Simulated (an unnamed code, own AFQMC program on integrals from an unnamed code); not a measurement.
# AlBGeH (quartet): quantum Monte Carlo beside coupled cluster at distance Al1–H4 = 5.523 Å, cc-pVDZ

How near does AFQMC come to the top of the ladder for AlBGeH (quartet)?

The runs use the unnamed code, Gaussian basis, and an in-house AFQMC program on its integrals; all values are calculated; cc-pVDZ, frozen cores.

To be run: PBE (unrestricted); r2SCAN (unrestricted); PBE0 (unrestricted); B3LYP (unrestricted); wB97M-V (unrestricted); B2PLYP (unrestricted); CCSD(T) on UHF; CCSDT(Q) on UHF; Phaseless AFQMC, CISD trial on UHF; Phaseless AFQMC, single-determinant trial on UHF; CCSD(T) on ROHF; CCSDT(Q) on ROHF; Phaseless AFQMC, CISD trial on ROHF; Phaseless AFQMC, single-determinant trial on ROHF.

## Step 1: What is computed

The geometry derives from a PBE0/def2-TZVP stationary point (not a proven minimum). One bond is set to the value named and the two fragments are kept rigid. No spin-orbit coupling is included. The filled d shell of Ge may be among the frozen orbitals whatever the setting's name suggests; the logs give the count.

4 atoms, charge 0, spin multiplicity 4.

Atoms are counted from 1 here; the program's logs count them from 0.

Bond lengths: Al1–Ge2 2.450 Å, Al1–B3 2.202 Å, Ge2–B3 2.069 Å. Angles: Ge2–Al1–B3 52.5°, Al1–Ge2–B3 57.6°, Al1–B3–Ge2 69.9°.

## Step 2: PBE (unrestricted)

in.yaml

```yaml
crystal:
  periodic: [false, false, false]
  atoms:
    - {symbol: Al, position_ang: [0.000000, 0.219760, 1.670913]}
    - {symbol: Ge, position_ang: [0.000000, 0.135106, -0.777423]}
    - {symbol: B, position_ang: [0.000000, -1.572238, 0.391610]}
    - {symbol: H, position_ang: [0.000000, 1.244023, 7.098105]}
basis:
  gaussian: {orbitals: cc-pVDZ}
magnetization: {spin_polarized: true, initial_magnetization: 3}
hamiltonian: {xc: {name: PBE}}
output: {orbitals: {seedname: orbitals}}
```

Run with:

```console
> dft run in.yaml --threads 1 --pin off --events-out ev --progress --plain --max-ram 1843MiB
```

The program printed:

```text
Functional definition: PBE
  name "PBE"
  cite "Perdew, Burke & Ernzerhof, Phys. Rev. Lett. 77, 3865 (1996) doi:10.1103/PhysRevLett.77.3865"
  parent pbe
  parameter kappa = 0.804
  parameter beta = 0.06672455060314922
  exchange = pbe_x(kappa = kappa, mu = beta*pi^2/3)
  correlation = pbe_c(beta = beta)
840 factors; their error is unknown
mean field evaluation 1: about -63780.5926 eV, gradient 2.8e1 eV
mean field evaluation 2: about -63746.5373 eV, gradient 5.1e1 eV
mean field evaluation 4: about -63785.5869 eV, gradient 1.2e1 eV
mean field evaluation 8: about -63787.0361 eV, gradient 1.4e-1 eV
mean field evaluation 16: about -63787.0052 eV, gradient 1.6e-3 eV
mean field evaluation 32: about -63786.4593 eV, gradient 1.1e-5 eV
mean field evaluation 64: about -63785.8440 eV, gradient 8.6e-1 eV
mean field evaluation 96: about -63786.2639 eV, gradient 3.1e-1 eV
mean field -63787.00519712 eV, -2344.1292046092 hartree, gradient 2.6e-5 eV, S^2 3.765733; 12 other end points of the search recorded, 0 dependent functions left out
reference -63787.00524096 eV, -2344.1292062202 hartree; 27, 24 occupied and 37, 40 virtual orbitals, 840 factors
Total energy: -63787.00524096 eV, -2344.1292062202 hartree
```

Run time: 16 s. Hardware: 1 thread of Arm Neoverse V1, shared host.

From the report: ⟨S²⟩ of the determinant 3.766 (pure quartet: 3.75).

## Step 3: r2SCAN (unrestricted)

in.yaml, as its differences from that of step 2:

```diff
@@ -10,3 +10,2 @@
 magnetization: {spin_polarized: true, initial_magnetization: 3}
-hamiltonian: {xc: {name: PBE}}
-output: {orbitals: {seedname: orbitals}}
+hamiltonian: {xc: {name: r2SCAN}}
```

Launched as before.

The program printed (excerpt; [...] marks lines left out):

```text
Functional definition: r2SCAN
  name "r2SCAN"
  cite "Furness, Kaplan, Ning, Perdew & Sun, J. Phys. Chem. Lett. 11, 8208 (2020) doi:10.1021/acs.jpclett.0c02405"
  cite "Furness, Kaplan, Ning, Perdew & Sun, J. Phys. Chem. Lett. 11, 9248 (2020) doi:10.1021/acs.jpclett.0c03077"
  parent r2scan
[...]
840 factors; their error is unknown
[...]
mean field -63798.69572691 eV, -2344.5588236548 hartree, gradient 1.0e-5 eV, S^2 3.800396; 13 other end points of the search recorded, 0 dependent functions left out
reference -63798.69574258 eV, -2344.5588242306 hartree; 27, 24 occupied and 37, 40 virtual orbitals, 840 factors
Total energy: -63798.69574258 eV, -2344.5588242306 hartree
```

Run time: 41 s. Hardware: 1 thread of Arm Neoverse V1, shared host.

From the report: ⟨S²⟩ of the determinant 3.800 (pure quartet: 3.75).

## Step 4: PBE0 (unrestricted)

in.yaml, as its differences from that of step 3:

```diff
@@ -10,2 +10,3 @@
 magnetization: {spin_polarized: true, initial_magnetization: 3}
-hamiltonian: {xc: {name: r2SCAN}}
+hamiltonian: {xc: {name: PBE0}}
+output: {orbitals: {seedname: orbitals}}
```

Launched as before.

The program printed (excerpt; [...] marks lines left out):

```text
Functional definition: PBE0
  name "PBE0"
  cite "Adamo & Barone, J. Chem. Phys. 110, 6158 (1999) doi:10.1063/1.478522"
  cite "Perdew, Burke & Ernzerhof, Phys. Rev. Lett. 77, 3865 (1996) doi:10.1103/PhysRevLett.77.3865"
  parent pbe
[...]
686 factors; integrals over basis functions are off by at most 7.6e-4 eV
[...]
mean field -63788.98506850 eV, -2344.2019635403 hartree, gradient 2.2e-5 eV, S^2 3.780377; 4 other end points of the search recorded, 0 dependent functions left out
reference -63788.98510120 eV, -2344.2019647420 hartree; 27, 24 occupied and 37, 40 virtual orbitals, 686 factors
Total energy: -63788.98510120 eV, -2344.2019647420 hartree
```

Wall time 8 s (1 thread of Arm Neoverse V1, shared host).

From the report: ⟨S²⟩ of the determinant 3.780 (pure quartet: 3.75).

## Step 5: B3LYP (unrestricted)

in.yaml, as its differences from that of step 4:

```diff
@@ -10,3 +10,2 @@
 magnetization: {spin_polarized: true, initial_magnetization: 3}
-hamiltonian: {xc: {name: PBE0}}
-output: {orbitals: {seedname: orbitals}}
+hamiltonian: {xc: {name: B3LYP}}
```

The command is unchanged.

The program printed (excerpt; [...] marks lines left out):

```text
Functional definition: B3LYP
  name "B3LYP"
  cite "Stephens, Devlin, Chabalowski & Frisch, J. Phys. Chem. 98, 11623 (1994) doi:10.1021/j100096a001"
  cite "Becke, Phys. Rev. A 38, 3098 (1988) doi:10.1103/PhysRevA.38.3098"
  cite "Lee, Yang & Parr, Phys. Rev. B 37, 785 (1988) doi:10.1103/PhysRevB.37.785"
  cite "Vosko, Wilk & Nusair, Can. J. Phys. 58, 1200 (1980) doi:10.1139/p80-159"
[...]
686 factors; integrals over basis functions are off by at most 7.6e-4 eV
[...]
mean field -63801.90127994 eV, -2344.6766255557 hartree, gradient 1.9e-5 eV, S^2 3.768612; 8 other end points of the search recorded, 0 dependent functions left out
reference -63801.90155976 eV, -2344.6766358392 hartree; 27, 24 occupied and 37, 40 virtual orbitals, 686 factors
Total energy: -63801.90155976 eV, -2344.6766358392 hartree
```

It took 13 s on 1 thread of Arm Neoverse V1, shared host.

From the report: ⟨S²⟩ of the determinant 3.769 (pure quartet: 3.75).

## Step 6: wB97M-V (unrestricted)

in.yaml, as its differences from that of step 5:

```diff
@@ -10,2 +10,3 @@
 magnetization: {spin_polarized: true, initial_magnetization: 3}
-hamiltonian: {xc: {name: B3LYP}}
+hamiltonian: {xc: {name: wB97M-V}}
+output: {orbitals: {seedname: orbitals}}
```

Launched as before.

The program printed (excerpt; [...] marks lines left out):

```text
Functional definition: wB97M-V
  name "wB97M-V"
  cite "Mardirossian & Head-Gordon, J. Chem. Phys. 144, 214110 (2016) doi:10.1063/1.4952647"
  cite "Becke, J. Chem. Phys. 107, 8554 (1997) doi:10.1063/1.475007"
  cite "Vydrov & Van Voorhis, J. Chem. Phys. 133, 244103 (2010) doi:10.1063/1.3521275"
  # Of w^i u^j: cxij and so on, Table III.
[...]
  gx(w, u) = 1 - cx + cx01*u + cx10*w
  gss(w, u) = css00 + css04*u^4 + css10*w + css20*w^2 + css43*w^4*u^3
  gos(w, u) = cos00 + cos10*w + (cos20 + cos21*u)*w^2 + (cos60 + cos61*u)*w^6
[...]
      + integral(e_c_pw_mod_opposite_spin*gos(b97_w_opposite, b97_u_opposite)) + vv10(b, c)
686 factors; integrals over basis functions are off by at most 7.6e-4 eV
209 factors; integrals over basis functions are off by at most 1.1e-4 eV
[...]
mean field -63795.97063655 eV, -2344.4586784311 hartree, gradient 1.9e-5 eV, S^2 3.776876; 5 other end points of the search recorded, 0 dependent functions left out
reference -63795.97068038 eV, -2344.4586800418 hartree; 27, 24 occupied and 37, 40 virtual orbitals, 686 factors
Total energy: -63795.97068038 eV, -2344.4586800418 hartree
```

Run time: 38 s. Hardware: 1 thread of Arm Neoverse V1, shared host; peak memory 0.3 GiB.

From the report: ⟨S²⟩ of the determinant 3.777 (pure quartet: 3.75).

## Step 7: B2PLYP (unrestricted)

in.yaml, as its differences from that of step 6:

```diff
@@ -10,3 +10,3 @@
 magnetization: {spin_polarized: true, initial_magnetization: 3}
-hamiltonian: {xc: {name: wB97M-V}}
-output: {orbitals: {seedname: orbitals}}
+hamiltonian: {xc: {name: B2PLYP}}
+correlation: {electrons: outside_noble_gas}
```

The command is unchanged.

The program printed (excerpt; [...] marks lines left out):

```text
Functional definition: B2PLYP
  name "B2PLYP"
  cite "Grimme, J. Chem. Phys. 124, 034108 (2006) doi:10.1063/1.2148954"
  cite "Becke, Phys. Rev. A 38, 3098 (1988) doi:10.1103/PhysRevA.38.3098"
  cite "Lee, Yang & Parr, Phys. Rev. B 37, 785 (1988) doi:10.1103/PhysRevB.37.785"
[...]
686 factors; integrals over basis functions are off by at most 7.6e-4 eV
[...]
mean field -63782.70065384 eV, -2343.9710155612 hartree, gradient 5.9e-6 eV, S^2 3.803445; 6 other end points of the search recorded, 0 dependent functions left out
20 core orbitals not correlated: weight in the atoms' cores, before any rotation towards them, 0.999 or more for the frozen orbitals, at most 0.000 for the correlated occupied ones
reference -63782.70083091 eV, -2343.9710220685 hartree; 7, 4 occupied and 37, 40 virtual orbitals, 686 factors
second order -7.43100568 eV of doubles, -0.00000000 eV of singles
Total energy: -63784.70720244 eV, -2344.0447548624 hartree
```

Wall time 12 s (1 thread of Arm Neoverse V1, shared host).

From the report: ⟨S²⟩ of the determinant 3.803 (pure quartet: 3.75).

## Step 8: CCSD(T) on UHF

in.yaml, as its differences from that of step 7:

```diff
@@ -10,3 +10,2 @@
 magnetization: {spin_polarized: true, initial_magnetization: 3}
-hamiltonian: {xc: {name: B2PLYP}}
-correlation: {electrons: outside_noble_gas}
+correlation: {method: ccsd_t, electrons: outside_noble_gas, hamiltonian_folder: ham}
```

The command is unchanged.

The program printed (excerpt; [...] marks lines left out):

```text
Functional definition: HF
  name "HF"
  cite "Fock, Z. Phys. 61, 126 (1930) doi:10.1007/BF01340294"
  parent pbe
[...]
686 factors; integrals over basis functions are off by at most 7.6e-4 eV
[...]
mean field -63737.34363779 eV, -2342.3041759657 hartree, gradient 2.9e-6 eV, S^2 4.725389; 25 other end points of the search recorded, 0 dependent functions left out
determinant -63737.34363779 eV, -2342.3041759657 hartree, with singles and doubles -63742.66163793 eV, -2342.4996088660 hartree
determinant -63737.28547337 eV, -2342.3020384626 hartree, with singles and doubles -63743.15265448 eV, -2342.5176533913 hartree
determinant -63737.18038720 eV, -2342.2981766170 hartree, with singles and doubles -63742.48237212 eV, -2342.4930209691 hartree
determinant -63737.07369274 eV, -2342.2942556681 hartree, with singles and doubles -63742.62341058 eV, -2342.4982040368 hartree
[...]
determinant -63737.34363779 eV, -2342.3041759657 hartree, with singles and doubles -63742.72089144 eV, -2342.5017863922 hartree
determinant -63737.28547337 eV, -2342.3020384626 hartree, with singles and doubles -63743.17559001 eV, -2342.5184962567 hartree
determinant -63737.07369274 eV, -2342.2942556681 hartree, with singles and doubles -63742.68945820 eV, -2342.5006312421 hartree
determinant -63736.67352860 eV, -2342.2795499072 hartree, with singles and doubles -63742.74586550 eV, -2342.5027041723 hartree
20 core orbitals not correlated: weight in the atoms' cores, before any rotation towards them, 1.000 or more for the frozen orbitals, at most 0.000 for the correlated occupied ones
reference -63737.28547337 eV, -2342.3020384626 hartree; 7, 4 occupied and 37, 40 virtual orbitals, 686 factors
second order -4.82545393 eV of doubles, -0.00000000 eV of singles
cycle   1  -5.89011938 eV  change   -2.7e-6 eV  update   3.2e-6
perturbative correction -0.46222872 eV, -0.0169865922 hartree
Total energy: -63743.63782147 eV, -2342.5354829494 hartree
```

It took 99 s on 1 thread of Arm Neoverse V1, shared host.

From the report: ⟨S²⟩ of the determinant 4.257 (pure quartet: 3.75); correlation -6.3523 eV; T1 0.083; largest double amplitude 0.09. The determinant is far from a pure spin state, so its energy mixes those of several spin states (harmless only where they are near-degenerate, as at dissociation).

This run also writes the integrals to the folder ham.

## Step 9: CCSDT(Q) on UHF

in.yaml, as its differences from that of step 8:

```diff
@@ -10,2 +10,2 @@
 magnetization: {spin_polarized: true, initial_magnetization: 3}
-correlation: {method: ccsd_t, electrons: outside_noble_gas, hamiltonian_folder: ham}
+correlation: {method: ccsdt_q, electrons: outside_noble_gas}
```

The command is unchanged.

The program printed (excerpt; [...] marks lines left out):

```text
Functional definition: HF
  name "HF"
  cite "Fock, Z. Phys. 61, 126 (1930) doi:10.1007/BF01340294"
  parent pbe
[...]
1215 factors; integrals over basis functions are off by at most 2.0e-7 eV
[...]
mean field -63737.34371122 eV, -2342.3041786641 hartree, gradient 1.8e-6 eV, S^2 4.725388; 26 other end points of the search recorded, 0 dependent functions left out
determinant -63737.34371122 eV, -2342.3041786641 hartree, with singles and doubles -63742.66171577 eV, -2342.4996117268 hartree
determinant -63737.28555539 eV, -2342.3020414767 hartree, with singles and doubles -63743.15273232 eV, -2342.5176562520 hartree
determinant -63737.18045992 eV, -2342.2981792893 hartree, with singles and doubles -63742.48244844 eV, -2342.4930237739 hartree
determinant -63737.07377430 eV, -2342.2942586653 hartree, with singles and doubles -63742.62348916 eV, -2342.4982069248 hartree
[...]
determinant -63737.28555539 eV, -2342.3020414767 hartree, with singles and doubles -63743.17566811 eV, -2342.5184991267 hartree
determinant -63737.07377430 eV, -2342.2942586653 hartree, with singles and doubles -63742.68953697 eV, -2342.5006341369 hartree
determinant -63736.67360476 eV, -2342.2795527060 hartree, with singles and doubles -63742.74594956 eV, -2342.5027072612 hartree
20 core orbitals not correlated: weight in the atoms' cores, before any rotation towards them, 1.000 or more for the frozen orbitals, at most 0.000 for the correlated occupied ones
reference -63737.28555539 eV, -2342.3020414767 hartree; 7, 4 occupied and 37, 40 virtual orbitals, 1215 factors
second order -4.82545672 eV of doubles, -0.00000000 eV of singles
cycle   1  -5.23540856 eV  change   -4.1e-1 eV  update   1.4e-1
[...]
cycle  29  -6.44240345 eV  change    2.6e-7 eV  update   9.4e-7
perturbative correction -0.06682128 eV, -0.0024556366 hartree
Total energy: -63743.79478011 eV, -2342.5412510733 hartree
```

Wall time 3.4 min (1 thread of Arm Neoverse V1, shared host); peak memory 0.48 GiB.

From the report: ⟨S²⟩ of the determinant 4.257 (pure quartet: 3.75); correlation -6.5092 eV; T1 0.098; largest double amplitude 0.11. The determinant is far from a pure spin state, so its energy mixes those of several spin states (harmless only where they are near-degenerate, as at dissociation).

## Step 10: Phaseless AFQMC, CISD trial on UHF

It reads the integrals that the CCSD(T) run on this determinant wrote.

Run with:

```console
> afqmc ham --method phaseless --trial cisd --walkers 60 --populations 1 --least-time 40 --time-step 0.005 --steps-per-block 50 --equilibration-blocks 40 --max-blocks 300 --target-error 0.0008 --factor-cut 1e-05 --start spin_pure --seed 9377 --release-times 0.24,0.51,0.99,1.62,2.4 --release-step 0.03 --release-every 4 --taylor-order 6
```

The program printed:

```text
orbitals 44  electrons 7 4  factors 339 of 686
reference energy -2342.30203846 Eh
CCSD correlation -0.21645800 Eh in 22 cycles, weight of the determinant in the CISD state 0.7072
energy of the start -2342.492780 Eh
 block  time / (1/Eh)  mean weight  energy / Eh
     1     0.250  1.0000  -2342.498082
     2     0.500  1.0021  -2342.506125
     3     0.750  1.0011  -2342.510872
     4     1.000  1.0004  -2342.516763
     5     1.250  0.9995  -2342.524978
     6     1.500  0.9996  -2342.527513
     7     1.750  0.9995  -2342.531701
     8     2.000  1.0009  -2342.531935
     9     2.250  0.9996  -2342.540697
    10     2.500  1.0010  -2342.552386
    17     4.250  1.0003  -2342.537160
    25     6.250  1.0007  -2342.547961
    33     8.250  0.9999  -2342.539860
    41    10.250  0.9984  -2342.544263
    49    12.250  0.9994  -2342.538082
    57    14.250  1.0006  -2342.532098
    65    16.250  1.0003  -2342.542520
    73    18.250  0.9996  -2342.524944
    81    20.250  0.9987  -2342.540847
    89    22.250  1.0005  -2342.532453
    97    24.250  1.0014  -2342.548271
   105    26.250  0.9989  -2342.533478
   113    28.250  1.0009  -2342.539718
   121    30.250  0.9993  -2342.548302
   129    32.250  0.9990  -2342.532489
   137    34.250  0.9985  -2342.534682
   145    36.250  1.0011  -2342.527792
   153    38.250  1.0003  -2342.530273
   161    40.250  0.9994  -2342.549293
   169    42.250  1.0002  -2342.522219
   177    44.250  1.0009  -2342.524781
   185    46.250  1.0000  -2342.540876
   193    48.250  0.9999  -2342.517299
   201    50.250  0.9998  -2342.527561
   209    52.250  0.9995  -2342.540523
   217    54.250  1.0005  -2342.533180
   225    56.250  1.0017  -2342.539701
   233    58.250  0.9984  -2342.540067
   241    60.250  1.0011  -2342.539856
   249    62.250  0.9989  -2342.535620
   257    64.250  0.9999  -2342.527545
   265    66.250  1.0008  -2342.541723
   273    68.250  1.0004  -2342.541082
   281    70.250  1.0017  -2342.536960
   289    72.250  1.0019  -2342.548269
   297    74.250  1.0015  -2342.545106
   305    76.250  0.9997  -2342.532319
   313    78.250  0.9986  -2342.538209
   321    80.250  1.0010  -2342.533870
   329    82.250  1.0008  -2342.533527
   337    84.250  1.0005  -2342.526600
blocks merged  error / Eh  count
     1  0.000486  300
     2  0.000617  150
     4  0.000767  75
     8  0.000944  37
    16  0.001072  18
    32  0.000779  9
released: time / (1/Eh)  energy / Eh  error  mean overlap
  0.24  -2342.536459  0.000983  0.9932
  0.51  -2342.536929  0.001108  1.0047
  0.99  -2342.538655  0.000972  1.0037
  1.62  -2342.537716  0.001043  1.0081
  2.40  -2342.539696  0.001499  1.0390
energy -2342.536925 +/- 0.001072 Eh
```

Energy -63743.6771 ± 0.0292 eV. Caveats: constraint bias not in the error.

## Step 11: Phaseless AFQMC, single-determinant trial on UHF

It reads the integrals that the CCSD(T) run on this determinant wrote.

Run with:

```console
> afqmc ham --method phaseless --trial hf --walkers 120 --populations 1 --least-time 40 --time-step 0.005 --steps-per-block 20 --equilibration-blocks 160 --max-blocks 600 --target-error 0.0024000000000000002 --factor-cut 1e-05 --start spin_pure --seed 534 --taylor-order 6
```

The program printed:

```text
orbitals 44  electrons 7 4  factors 339 of 686
reference energy -2342.30203846 Eh
CCSD correlation -0.21645800 Eh in 22 cycles, weight of the determinant in the CISD state 0.7072
energy of the start -2342.309545 Eh
 block  time / (1/Eh)  mean weight  energy / Eh
     1     0.100  1.0005  -2342.340390
     2     0.200  0.9998  -2342.361803
     3     0.300  1.0019  -2342.380835
     4     0.400  1.0001  -2342.399276
     5     0.500  1.0009  -2342.413926
     6     0.600  1.0002  -2342.421341
     7     0.700  1.0005  -2342.428037
     8     0.800  1.0007  -2342.439817
     9     0.900  1.0012  -2342.455762
    10     1.000  1.0006  -2342.459700
    20     2.000  0.9992  -2342.499377
    39     3.900  1.0007  -2342.545708
    58     5.800  1.0016  -2342.567236
    77     7.700  0.9981  -2342.528771
    96     9.600  1.0011  -2342.528943
   115    11.500  1.0011  -2342.553685
   134    13.400  1.0018  -2342.562732
   153    15.300  0.9992  -2342.541049
   172    17.200  1.0009  -2342.505319
   191    19.100  0.9993  -2342.514676
   210    21.000  1.0001  -2342.516284
   229    22.900  0.9996  -2342.523980
   248    24.800  1.0004  -2342.525805
   267    26.700  0.9987  -2342.528477
   286    28.600  1.0015  -2342.512427
   305    30.500  0.9985  -2342.528737
   324    32.400  1.0002  -2342.544310
   343    34.300  0.9993  -2342.508704
   362    36.200  1.0006  -2342.543043
   381    38.100  0.9989  -2342.528784
   400    40.000  1.0019  -2342.502955
   419    41.900  0.9992  -2342.529391
   438    43.800  1.0008  -2342.524403
   457    45.700  1.0024  -2342.633707
   476    47.600  1.0016  -2342.535759
   495    49.500  0.9993  -2342.539029
   514    51.400  0.9982  -2342.507630
   533    53.300  1.0000  -2342.525000
   552    55.200  0.9981  -2342.517184
   571    57.100  1.0002  -2342.558755
   590    59.000  1.0009  -2342.543471
   609    60.900  0.9994  -2342.540528
   628    62.800  0.9992  -2342.505970
   647    64.700  0.9984  -2342.531252
   666    66.600  0.9992  -2342.542473
   685    68.500  0.9984  -2342.508503
   704    70.400  0.9994  -2342.524911
   723    72.300  1.0011  -2342.510513
   742    74.200  1.0000  -2342.510606
blocks merged  error / Eh  count
     1  0.000847  600
     2  0.001152  300
     4  0.001571  150
     8  0.002075  75
    16  0.002540  37
    32  0.002920  18
    64  0.003039  9
energy -2342.528483 +/- 0.002920 Eh
```

Energy -63743.4473 ± 0.0795 eV. Caveats: constraint bias not in the error.

[end of part 1 of 2]
